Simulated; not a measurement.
# MoS2: stress in a strained cell

MoS2 is deformed so: zz strain of +3 %. What stress and forces result, by LAPW, PAW and all-electron datasets made for the crystal?

Program: an electronic-structure code. Level of theory: DFT LDA, scalar-relativistic. These are calculated values, not measurements.

### 1 The structure to begin with

The structure is hexagonal, space group P6_3/mmc (No. 194). Conventional cell: a = 3.161 Å, b = 3.161 Å, c = 12.295 Å, α = 90.00°, β = 90.00°, γ = 120.00°. Mo (site symmetry -6m2) has 6 S at 2.37 Å as nearest neighbours. S (site symmetry 3m) has 3 Mo at 2.37 Å as nearest neighbours.

Coordinates:

```
CELL_PARAMETERS angstrom
3.16100 0.00000 0.00000
-1.58050 2.73751 0.00000
0.00000 0.00000 12.29500
ATOMIC_POSITIONS crystal
Mo 0.33333 0.66667 0.25000
Mo 0.66667 0.33333 0.75000
S 0.33333 0.66667 0.62750
S 0.66667 0.33333 0.12750
S 0.33333 0.66667 0.87250
S 0.66667 0.33333 0.37250
```

Atoms are numbered in the order of the input: Mo1, Mo2, S3, S4, S5, S6.

### 2 After the deformation

Space group P6_3/mmc before, P6_3/mmc after.

### 3 Full-potential LAPW

File input.yaml:

```yaml
crystal:
  lattice:
    - [3.1610016016, 0.0, 0.0]
    - [-1.5805008008, 2.7375076884, 0.0]
    - [0.0, 0.0, 12.66385]
  atoms:
    - { symbol: Mo, position: [0.3333333333, 0.6666666667, 0.25] }
    - { symbol: Mo, position: [0.6666666667, 0.3333333333, 0.75] }
    - { symbol: S, position: [0.3333333333, 0.6666666667, 0.6275] }
    - { symbol: S, position: [0.6666666667, 0.3333333333, 0.1275] }
    - { symbol: S, position: [0.3333333333, 0.6666666667, 0.8725] }
    - { symbol: S, position: [0.6666666667, 0.3333333333, 0.3725] }
kpoints:
  mp_grid: { grid: [10, 10, 3] }
  band_path:
    path:
      - [0.0, 0.0, 0.0]
      - [0.5, 0.0, 0.0]
      - [0.3333333333, 0.3333333333, 0.0]
      - [0.0, 0.0, 0.0]
      - [0.0, 0.0, 0.5]
      - [0.5, 0.0, 0.5]
      - [0.3333333333, 0.3333333333, 0.5]
      - [0.0, 0.0, 0.5]
      - [0.5, 0.0, 0.5]
    npoints: 5
scf:
  occupations: { method: fermi_dirac, width: 0.03 }
hamiltonian:
  xc: lda
  pseudopotentials: { kind: all_electron, lapw: { basis_error: 0.001 } }
output:
  forces: true
  stress: true
  eigenvalues: true
```

On the command line:

```sh
dft run input.yaml --threads 2 --pin off --max-ram 8192MiB --backend cpu --events-out ev --progress --plain --runs-dir out
```

Standard output:

```text
LAPW: plane waves up to 8.332 Å⁻¹, error target 1.0e-3 eV per atom; small_component_spin mean_spin; S in spheres of 1.065 Å, 14 of its electrons in bands, Dirac shells []; Mo in spheres of 1.330 Å, 30 of its electrons in bands, Dirac shells []
Engine: dft
Pseudopotentials: kind: all_electron
Pseudopotential: Mo, LAPW, valence charge 30, Koelling and Harmon's equation, gaussian nucleus
Pseudopotential: S, LAPW, valence charge 14, Koelling and Harmon's equation, gaussian nucleus
Functional definition: SPW92
  exchange = slater_x
  correlation = pw_c
Crystal: 6 atoms, lattice volume = 109.584 Å³
Basis set: ecut = 264.4978049457858 eV, 1071 PW (Γ), exchange–correlation at level 2
Bands: 70, of which v1, the nominal top of the filled ones, is band 58 counted from 1 (57 counted from 0)
Symmetry: 24 space group operations
Space group: P63/mmc (ITA 194), of the structure as read, at distance tolerance 4.8e-5 Å
k-points: 28 of 300
Non-local potential: Mo, projectors of the file, none
Non-local potential: S, projectors of the file, none
Initial density: superposition of atomic densities (chi_scale 0.1, normalization cell, long waves kept (reshape's long-wave potential 0.18 eV rms))
Initial wavefunctions: plane waves of lowest kinetic energy (no species holds an atomic orbital)
Functional: x = slater, c = lda
iter 1 solved again at ethr=4.96e-3 eV; its pass at ethr=1.00e-1 eV (dr2=5.76e0 eV) is discarded
SCF iter   1: F=—  HF=-263459.210151 eV  |F-HF|=—  |Δ(HF+E_count)|=         —  Δρ=6.26e-2  dr2=5.76e0  ethr=4.96e-3  ⟨swp⟩=2.0  Hψ=13025  notcnv=0
preconditioner: auto → Resta (q_TF=auto, 2.754 Å⁻¹)  ε∞=5.2  [insulator: Δε(μ)=0.975 eV  Ē_g=10.345 eV  σ=0.030 eV  W_gap=1.00  n_scr=52 (ndim 8)  ℏωp=21.3 eV  f_vac=0.129  D(μ)=0.00/eV (n_scr^D=0)  ε∞_Penn≈5.2]
SCF iter   2: F=—  HF=-263457.736896 eV  |F-HF|=—  |Δ(HF+E_count)|=    1.47e0  Δρ=3.82e-2  dr2=6.22e0  ethr=4.96e-3  ⟨swp⟩=3.1  Hψ=5929  notcnv=0
iter 3 solved again at ethr=4.27e-4 eV; its pass at ethr=4.96e-3 eV (dr2=4.96e-1 eV) is discarded
SCF iter   3: F=—  HF=-263456.588960 eV  |F-HF|=—  |Δ(HF+E_count)|=    1.15e0  Δρ=1.80e-2  dr2=4.95e-1  ethr=4.27e-4  ⟨swp⟩=2.0  Hψ=9283  notcnv=0
SCF iter   4: F=—  HF=-263456.431697 eV  |F-HF|=—  |Δ(HF+E_count)|=         —  Δρ=4.06e-3  dr2=6.14e-2  ethr=4.26e-4  ⟨swp⟩=3.0  Hψ=5720  notcnv=0
the basis was enlarged: its passes take 3.0 MiB over the memory plan, 2 of 2 planned eigensolver slots
SCF iter   5: F=—  HF=-263456.418037 eV  |F-HF|=—  |Δ(HF+E_count)|=   1.37e-2  Δρ=2.41e-3  dr2=1.50e-2  ethr=5.30e-5  ⟨swp⟩=2.2  Hψ=5831  notcnv=0
SCF iter   6: F=—  HF=-263456.415138 eV  |F-HF|=—  |Δ(HF+E_count)|=   2.90e-3  Δρ=1.02e-3  dr2=2.39e-3  ethr=1.30e-5  ⟨swp⟩=2.0  Hψ=5488  notcnv=0
SCF iter   7: F=—  HF=-263456.414591 eV  |F-HF|=—  |Δ(HF+E_count)|=   5.48e-4  Δρ=9.98e-5  dr2=2.64e-5  ethr=2.06e-6  ⟨swp⟩=2.0  Hψ=5488  notcnv=0
SCF iter   8: F=—  HF=-263456.414599 eV  |F-HF|=—  |Δ(HF+E_count)|=   8.45e-6  Δρ=7.31e-5  dr2=1.51e-5  ethr=2.27e-8  ⟨swp⟩=2.8  Hψ=5575  notcnv=0
SCF iter   9: F=—  HF=-263456.414597 eV  |F-HF|=—  |Δ(HF+E_count)|=   2.62e-6  Δρ=1.56e-5  dr2=5.56e-7  ethr=1.30e-8  ⟨swp⟩=2.0  Hψ=5489  notcnv=0
SCF iter  10: F=-263456.414597 eV  HF=-263456.414597 eV  |F-HF|=2.59e-8  |Δ(HF+E_count)|=   1.35e-7  Δρ=3.77e-6  dr2=2.16e-8  ethr=4.79e-10  ⟨swp⟩=2.1  Hψ=5493  notcnv=0
SCF 1 converged in 10 iterations: F = -263456.414597 eV  dr2 = 2.16e-8
NSCF: frozen V_eff on 41 k-points
SCF converged after 10 iterations
Free energy (F): -263456.414597 eV
Harris-Foulkes:  -263456.414597 eV  (|F-HF|=2.59e-8)
Internal energy: -263456.414597 eV  (E = F + TS)
E sigma→0 (E₀):  -263456.414597 eV
Fermi energy:    12.001347 eV
--- Per-component energies (eV) ---
  E_band       = -13661.695453
  E_kinetic    = 271527.330519
  E_xc         = -9172.548709
  E_electrostatic = -525811.196407  (all electrons and nuclei)
  E_smearing   = -0.000000  (= −TS)
  E_closure    = 0.000000  (closes the sum)
  E_atoms      = -263407.486209  (free atoms, spherical and without spin; not in F)
  Σ components = -263456.414597   (vs F -263456.414597, Δ=0.00e0)
  Basis errors (estimates in eV, not in F): energy 4.8e-4 per atom: plane waves 4.1e-4 (2.4e-4 summed), levels above the bands 3.5e-102, relativity 4.4e-9, radial functions 6.3e-5, core shells 3.6e-7; eigenvalues (radial functions only) 1.1e-6; not estimated: angular momenta, meshes, grids; target (lapw.basis_error) 1.0e-3; muffin-tin radii S 1.065 Å, Mo 1.330 Å
--- Forces (eV/Å), atoms counted from 1 ---
  atom   1  Mo    -0.00000000    -0.00000000    -0.00000000
  atom   2  Mo     0.00000000     0.00000000     0.00000000
  atom   3  S     -0.00000000    -0.00000000     0.15201383
  atom   4  S     -0.00000000     0.00000000     0.15201383
  atom   5  S      0.00000000    -0.00000000    -0.15201383
  atom   6  S      0.00000000     0.00000000    -0.15201383
  max |Σ_I F_I| component: 1.45e-17 eV/Å
--- Stress (GPa, compression-positive) ---
       -4.119471       0.000000       0.000000
        0.000000      -4.119471       0.000000
        0.000000       0.000000      -2.853548
  P = ⅓ Tr σ = -3.6975 GPa (-36.975 kbar)
--- Band table (eV; the first three rows and the last of 28) ---
  k-point 0: bands = ["-364.1667", "-364.1667", "-364.1469", "-364.1469", "-364.1469", "-364.1469", "-206.7285", "-206.7285", "-206.7285", "-206.7285", "-206.7151", "-206.7151", "-206.7058", "-206.7058", "-206.7058", "-206.7058", "-193.2954", "-193.2954", "-193.2954", "-193.2954", "-139.0123", "-139.0123", "-139.0123", "-139.0123", "-139.0123", "-139.0123", "-139.0123", "-139.0123", "-138.9606", "-138.9606", "-138.9606", "-138.9606", "-49.7632", "-49.7632", "-23.9856", "-23.9855", "-23.7434", "-23.7434", "-23.7434", "-23.7434", "-3.3345", "-3.1502", "-2.0301", "-1.7136", "4.7573", "5.5789", "8.2098", "8.2344", "8.2344", "8.2421", "8.2421", "9.3699", "9.3699", "9.3983", "9.3983", "10.1978", "10.4422", "11.5223", "13.7167", "13.7167", "13.7336", "13.7336", "13.9578", "13.9578", "14.0733", "14.0733", "16.9997", "17.1521", "19.4558", "19.6819"]
  k-point 1: bands = ["-364.1667", "-364.1667", "-364.1469", "-364.1469", "-364.1469", "-364.1469", "-206.7285", "-206.7285", "-206.7285", "-206.7285", "-206.7151", "-206.7151", "-206.7058", "-206.7058", "-206.7058", "-206.7058", "-193.2954", "-193.2954", "-193.2954", "-193.2954", "-139.0123", "-139.0123", "-139.0123", "-139.0123", "-139.0123", "-139.0123", "-139.0123", "-139.0123", "-138.9606", "-138.9606", "-138.9606", "-138.9606", "-49.7632", "-49.7632", "-23.9856", "-23.9856", "-23.7434", "-23.7434", "-23.7434", "-23.7434", "-3.2948", "-3.2039", "-1.9445", "-1.7876", "4.9277", "5.3273", "8.2363", "8.2363", "8.2401", "8.2401", "8.6087", "9.3770", "9.3770", "9.3912", "9.3912", "9.4436", "11.0057", "11.3977", "13.7188", "13.7188", "13.7267", "13.7267", "13.9891", "13.9891", "14.0464", "14.0464", "17.0442", "17.1200", "19.6681", "19.7824"]
  k-point 2: bands = ["-364.1667", "-364.1667", "-364.1469", "-364.1469", "-364.1469", "-364.1469", "-206.7285", "-206.7285", "-206.7285", "-206.7285", "-206.7151", "-206.7151", "-206.7058", "-206.7058", "-206.7058", "-206.7058", "-193.2954", "-193.2954", "-193.2954", "-193.2954", "-139.0123", "-139.0123", "-139.0123", "-139.0123", "-139.0123", "-139.0123", "-139.0123", "-139.0123", "-138.9606", "-138.9606", "-138.9606", "-138.9606", "-49.7592", "-49.7592", "-23.9777", "-23.9777", "-23.7835", "-23.7835", "-23.7525", "-23.7525", "-3.1806", "-2.9979", "-1.9618", "-1.6594", "4.9300", "5.7463", "7.8871", "7.9066", "7.9226", "8.3921", "8.4048", "8.8017", "9.1327", "9.1656", "9.5363", "10.4456", "10.4504", "11.2689", "13.5303", "13.5786", "13.5991", "13.7749", "13.7773", "13.9127", "13.9598", "14.0123", "17.6907", "17.8384", "19.5835", "20.2706"]
  k-point 27: bands = ["-364.1667", "-364.1667", "-364.1469", "-364.1469", "-364.1469", "-364.1469", "-206.7285", "-206.7285", "-206.7285", "-206.7285", "-206.7151", "-206.7151", "-206.7058", "-206.7058", "-206.7058", "-206.7058", "-193.2954", "-193.2954", "-193.2954", "-193.2954", "-139.0124", "-139.0123", "-139.0123", "-139.0123", "-139.0123", "-139.0123", "-139.0123", "-139.0123", "-138.9606", "-138.9606", "-138.9606", "-138.9606", "-49.7168", "-49.7168", "-24.0678", "-24.0678", "-23.9773", "-23.9773", "-23.8936", "-23.8936", "-1.0556", "-1.0392", "-0.9716", "-0.9555", "5.4171", "5.4713", "5.9360", "5.9960", "6.9912", "7.0206", "7.2988", "7.3697", "7.9000", "8.0450", "8.8242", "8.9656", "10.7142", "10.7755", "12.7314", "12.7605", "13.7334", "14.1046", "14.3611", "14.4254", "15.6897", "15.8591", "17.8366", "18.2317", "18.7428", "19.0543"]
```

Run time: 45 s. Hardware: 2 threads of Intel Xeon Platinum 8375C at 2.90GHz (Ice Lake), shared host; peak memory 0.65 GiB.

This run gives: pressure -3.70 GPa; gap 1.02 eV, indirect from Γ to K–Γ; largest force 0.152 eV/Å.

### 4 PAW with frozen cores

input.yaml, as its differences from that of step 3:

```diff
@@ -14,14 +14,2 @@
   mp_grid: { grid: [10, 10, 3] }
-  band_path:
-    path:
-      - [0.0, 0.0, 0.0]
-      - [0.5, 0.0, 0.0]
-      - [0.3333333333, 0.3333333333, 0.0]
-      - [0.0, 0.0, 0.0]
-      - [0.0, 0.0, 0.5]
-      - [0.5, 0.0, 0.5]
-      - [0.3333333333, 0.3333333333, 0.5]
-      - [0.0, 0.0, 0.5]
-      - [0.5, 0.0, 0.5]
-    npoints: 5
 scf:
@@ -30,3 +18,3 @@
   xc: lda
-  pseudopotentials: { kind: all_electron, lapw: { basis_error: 0.001 } }
+  pseudopotentials: { kind: paw }
 output:
@@ -35 +23,2 @@
   eigenvalues: true
+  efg: { contact_densities: true }
```

On the command line:

```sh
dft run input.yaml --threads 2 --pin off --max-ram 8192MiB --backend cpu --events-out ev --progress --plain --runs-dir out
```

Standard output:

```text
Mo: output.efg is read without spin–orbit coupling, which moves field gradients at and beside such atoms by some per cent and up to a factor of two; PAW files take it under magnetization.noncollinear and magnetization.spin_orbit
[... 1 set-up line as earlier in the session ...]
Pseudopotentials: kind: paw
Pseudopotential: Mo, paw, valence charge 14, recommended cutoff 420 eV (normal)
Pseudopotential: S, paw, valence charge 6, recommended cutoff 420 eV (normal)
[... 3 set-up lines as earlier in the session ...]
Crystal: 6 atoms, lattice volume = 109.584 Å³
Basis set: ecut = 420 eV, 2131 PW (Γ)
Bands: 32, of which v1, the nominal top of the filled ones, is band 26 counted from 1 (25 counted from 0)
[... 2 set-up lines as earlier in the session ...]
k-points: 28 of 300
Non-local potential: Mo, projectors of the file, l = 0: 3, l = 1: 2, l = 2: 2, l = 3: 1
Non-local potential: S, projectors of the file, l = 0: 2, l = 1: 2, l = 2: 2
PAW form: soft (Blöchl's): semilocal exchange-correlation on the pseudo side does not see the compensation charge
PAW frozen core: Mo, regenerated for the run's functional, and the local potential with it (the file was generated under x = pbe(κ = 0.804, μ = 0.2195149727645171), c = pbe(β = 0.06672455060314922))
PAW frozen core: S, regenerated for the run's functional, and the local potential with it (the file was generated under x = pbe(κ = 0.804, μ = 0.2195149727645171), c = pbe(β = 0.06672455060314922))
PAW one-centre angular grid: Mo, 590 points (default); XC on 64 Gauss nodes
PAW one-centre angular grid: S, 110 points (default); XC on 64 Gauss nodes
Initial density: superposition of atomic densities (neutral atoms: chi_scale 0, normalization atom), corrected by the library's trained network
Initial wavefunctions: pseudopotential atomic-orbital guess
[... 1 set-up line as earlier in the session ...]
SCF iter   1: F=—  HF=-13169.715927 eV  |F-HF|=—  |Δ(HF+E_count)|=         —  Δρ=7.77e-3  dr2=4.43e-2  ethr=1.77e-3  ⟨swp⟩=6.9  Hψ=3945  notcnv=0
preconditioner: auto → Resta (q_TF=auto, 2.410 Å⁻¹)  ε∞=8.6  [insulator: Δε(μ)=1.008 eV  Ē_g=7.741 eV  σ=0.030 eV  W_gap=1.00  n_scr=26 (ndim 8)  ℏωp=21.3 eV  f_vac=0.027  D(μ)=0.00/eV (n_scr^D=0)  ε∞_Penn≈8.6]
SCF iter   2: F=—  HF=-13169.715052 eV  |F-HF|=—  |Δ(HF+E_count)|=   8.75e-4  Δρ=4.21e-3  dr2=7.25e-3  ethr=8.51e-5  ⟨swp⟩=2.8  Hψ=1631  notcnv=0  defer=32
SCF iter   3: F=—  HF=-13169.715245 eV  |F-HF|=—  |Δ(HF+E_count)|=   1.93e-4  Δρ=2.12e-3  dr2=2.20e-3  ethr=1.39e-5  ⟨swp⟩=2.2  Hψ=1091  notcnv=0  defer=32
SCF iter   4: F=—  HF=-13169.715328 eV  |F-HF|=—  |Δ(HF+E_count)|=   8.31e-5  Δρ=1.98e-4  dr2=1.50e-4  ethr=4.24e-6  ⟨swp⟩=2.5  Hψ=1189  notcnv=0  defer=32
SCF iter   5: F=—  HF=-13169.715320 eV  |F-HF|=—  |Δ(HF+E_count)|=   8.17e-6  Δρ=5.37e-5  dr2=3.87e-6  ethr=2.88e-7  ⟨swp⟩=2.0  Hψ=1232  notcnv=0  defer=32
SCF iter   6: F=—  HF=-13169.715318 eV  |F-HF|=—  |Δ(HF+E_count)|=   1.67e-6  Δρ=1.39e-5  dr2=4.72e-7  ethr=7.45e-9  ⟨swp⟩=2.0  Hψ=1297  notcnv=0  defer=32
SCF iter   7: F=-13169.715319 eV  HF=-13169.715319 eV  |F-HF|=1.53e-9  |Δ(HF+E_count)|=   7.26e-8  Δρ=3.18e-6  dr2=1.17e-8  ethr=1.92e-10  ⟨swp⟩=8.2  Hψ=3494  notcnv=0
SCF 1 converged in 7 iterations: F = -13169.715319 eV  dr2 = 1.17e-8
SCF converged after 7 iterations
Free energy (F): -13169.715319 eV
Harris-Foulkes:  -13169.715319 eV  (|F-HF|=1.53e-9)
Internal energy: -13169.715319 eV  (E = F + TS)
E sigma→0 (E₀):  -13169.715319 eV
Fermi energy:    10.707188 eV
--- Per-component energies (eV) ---
  E_band       = -342.806992
  E_kinetic    = 1314.805861
  E_local      = -4220.914469  (includes V_loc(G=0)·N_el)
  E_nonlocal   = 412.436608
  E_hartree    = 1638.912010
  E_xc         = -751.917349
  E_vxc        = -810.917566  (∫ρ·V_xc dr)
  E_paw        = -8453.475069  (= ΣΔE_a)
  E_vpaw       = -316.044672  (= ΣTr[D̂ρ^β])
  E_aug_tail   = 0.000045  (compensation charges beyond the density's cutoff)
  E_ewald      = -3111.121377
  E_core_change = 1.558423  (= ΣΔE_core)
  E_smearing   = -0.000000  (= −TS)
  E_closure    = 0.000000  (closes the sum)
  Σ components = -13169.715319   (vs F -13169.715319, Δ=0.00e0)
--- Forces (eV/Å), atoms counted from 1 ---
  atom   1  Mo     0.00000000    -0.00000000    -0.00000000
  atom   2  Mo     0.00000000     0.00000000     0.00000000
  atom   3  S      0.00000000     0.00000000     0.15678325
  atom   4  S      0.00000000    -0.00000000     0.15678325
  atom   5  S      0.00000000     0.00000000    -0.15678325
  atom   6  S     -0.00000000    -0.00000000    -0.15678325
  max |Σ_I F_I| component: 1.85e-17 eV/Å
--- Stress (GPa, compression-positive) ---
       -4.171824       0.000000      -0.000000
        0.000000      -4.171824       0.000000
       -0.000000       0.000000      -2.902793
  P = ⅓ Tr σ = -3.7488 GPa (-37.488 kbar)
--- PAW observables at the nuclei: V_zz in 10²¹ V/m², potentials from the cell's mean, atoms counted from 1 ---
  atom   1  Mo V_zz =    -7.932674   η = 0.0000   by run symmetry: allowed
            electrostatic potential = -6350.963741 V   contact ρ = 592712.439518 e/Å³
  atom   2  Mo V_zz =    -7.932674   η = 0.0000   by run symmetry: allowed
            electrostatic potential = -6350.963741 V   contact ρ = 592712.439518 e/Å³
  atom   3  S  V_zz =    -5.622658   η = 0.0000   by run symmetry: allowed
            electrostatic potential = -1636.445370 V   contact ρ = 19607.799070 e/Å³
  atom   4  S  V_zz =    -5.622658   η = 0.0000   by run symmetry: allowed
            electrostatic potential = -1636.445370 V   contact ρ = 19607.799070 e/Å³
  atom   5  S  V_zz =    -5.622658   η = 0.0000   by run symmetry: allowed
            electrostatic potential = -1636.445370 V   contact ρ = 19607.799070 e/Å³
  atom   6  S  V_zz =    -5.622658   η = 0.0000   by run symmetry: allowed
            electrostatic potential = -1636.445370 V   contact ρ = 19607.799070 e/Å³
--- Band table (eV; the first three rows and the last of 28) ---
  k-point 0: bands = ["-51.0695", "-51.0695", "-25.2947", "-25.2946", "-25.0525", "-25.0525", "-25.0525", "-25.0525", "-4.6321", "-4.4483", "-3.3262", "-3.0104", "3.4653", "4.2874", "6.9148", "6.9387", "6.9387", "6.9463", "6.9463", "8.0747", "8.0747", "8.1030", "8.1030", "8.9046", "9.1480", "10.2298", "12.4219", "12.4219", "12.4388", "12.4388", "12.6621", "12.6621"]
  k-point 1: bands = ["-51.0695", "-51.0695", "-25.2947", "-25.2946", "-25.0525", "-25.0525", "-25.0525", "-25.0525", "-4.5925", "-4.5018", "-3.2408", "-3.0842", "3.6357", "4.0355", "6.9406", "6.9406", "6.9444", "6.9444", "7.3141", "8.0818", "8.0818", "8.0959", "8.0959", "8.1494", "9.7125", "10.1049", "12.4240", "12.4240", "12.4319", "12.4319", "12.6934", "12.6934"]
  k-point 2: bands = ["-51.0655", "-51.0655", "-25.2868", "-25.2868", "-25.0925", "-25.0925", "-25.0616", "-25.0616", "-4.4783", "-4.2960", "-3.2579", "-2.9562", "3.6379", "4.4546", "6.5926", "6.6113", "6.6272", "7.0964", "7.1091", "7.5072", "7.8376", "7.8704", "8.2412", "9.1527", "9.1562", "9.9764", "12.2349", "12.2829", "12.3030", "12.4795", "12.4814", "12.6170"]
  k-point 27: bands = ["-51.0232", "-51.0232", "-25.3762", "-25.3762", "-25.2859", "-25.2859", "-25.2029", "-25.2029", "-2.3535", "-2.3371", "-2.2672", "-2.2511", "4.1226", "4.1768", "4.6413", "4.7013", "5.6977", "5.7263", "6.0070", "6.0769", "6.6061", "6.7499", "7.5338", "7.6741", "9.4192", "9.4804", "11.4345", "11.4636", "12.4379", "12.8082", "13.0635", "13.1274"]
```

Wall time 4 s (2 threads of Intel Xeon Platinum 8375C at 2.90GHz (Ice Lake), shared host); peak memory 0.47 GiB.

This run gives: pressure -3.75 GPa; gap on the k mesh 1.01 eV; largest force 0.157 eV/Å; Vzz Mo1 -7.93 (η = 0.00), S3 -5.62 (η = 0.00) (10²¹ V/m²).

(Continued in part 2 of 2.)
